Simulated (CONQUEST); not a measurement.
LiRh under changes of volume

One of the cells (13.179 Å³/atom); the others are scaled copies at fixed shape and fractional positions:

```
Rh Li
1.0
     2.65230    0.00000    0.00000
     0.00000    4.32660    0.00000
     0.00000    0.00000    4.59392
Rh Li
2 2
Direct
  0.00000 0.00000 0.33333
  0.50000 0.00000 0.83333
  0.00000 0.50000 0.00000
  0.50000 0.50000 0.50000
```

The cell comes from a database or a generator and needn't be the stable form of this composition.

```yaml
Program: CONQUEST 1.3
Functional: LDA
Potentials_or_basis: PseudoDojo NC LDA, DZP, grid of 32 × 48 × 48 points
k_mesh: 6 × 4 × 4
Occupations: fermi-dirac, width 0.05 eV
Spin: no spin polarisation
```

| volume (Å³/atom) | energy over the lowest point (meV/atom) | pressure (GPa) | largest force (eV/Å) |
| --- | --- | --- | --- |
| 12.389 | 5.14 | 4.4 | 0.010 |
| 12.652 | 0.27 | 1.6 | 0.004 |
| 12.916 | 0.00 | -1.3 | 0.005 |
| 13.179 | 4.74 | -4.6 | 0.006 |
| 13.443 | 13.92 | -6.5 | 0.004 |
| 13.707 | ? | ? | ? |
| 13.970 | 41.29 | -10.3 | 0.003 |

Problem. What does the run at 13.707 Å³/atom give?

Solution. Energy over the lowest point 26.06 meV/atom; pressure -8.3 GPa; largest force 0.003 eV/Å.

Worked out: A Birch-Murnaghan fit of order 3 (a polynomial in V^(-2/3)) to the other rows has its minimum at 12.78 Å³/atom with B0 = V·E''(V) = 147 GPa and B' = 5.8 at fixed shape and positions, which overstates the stiffness. It gives 26.04 meV/atom at 13.707 Å³/atom, against the run's 26.06, and -dE/dV = -8.4 GPa, against -8.3.

Energies are extrapolated to zero smearing.

Caveats: all runs use coarse meshes; the basis of atomic orbitals isn't converged, which shifts pressures, moduli and gaps.

Time and hardware: 7 timed runs behind this (LDA equation of state) took 1.7 to 2.1 min of wall time each (median 1.9 min), on one thread of AMD EPYC 7R13 (Zen 3). Launch command: `Conquest`. The hosts were shared, so the times are rough.
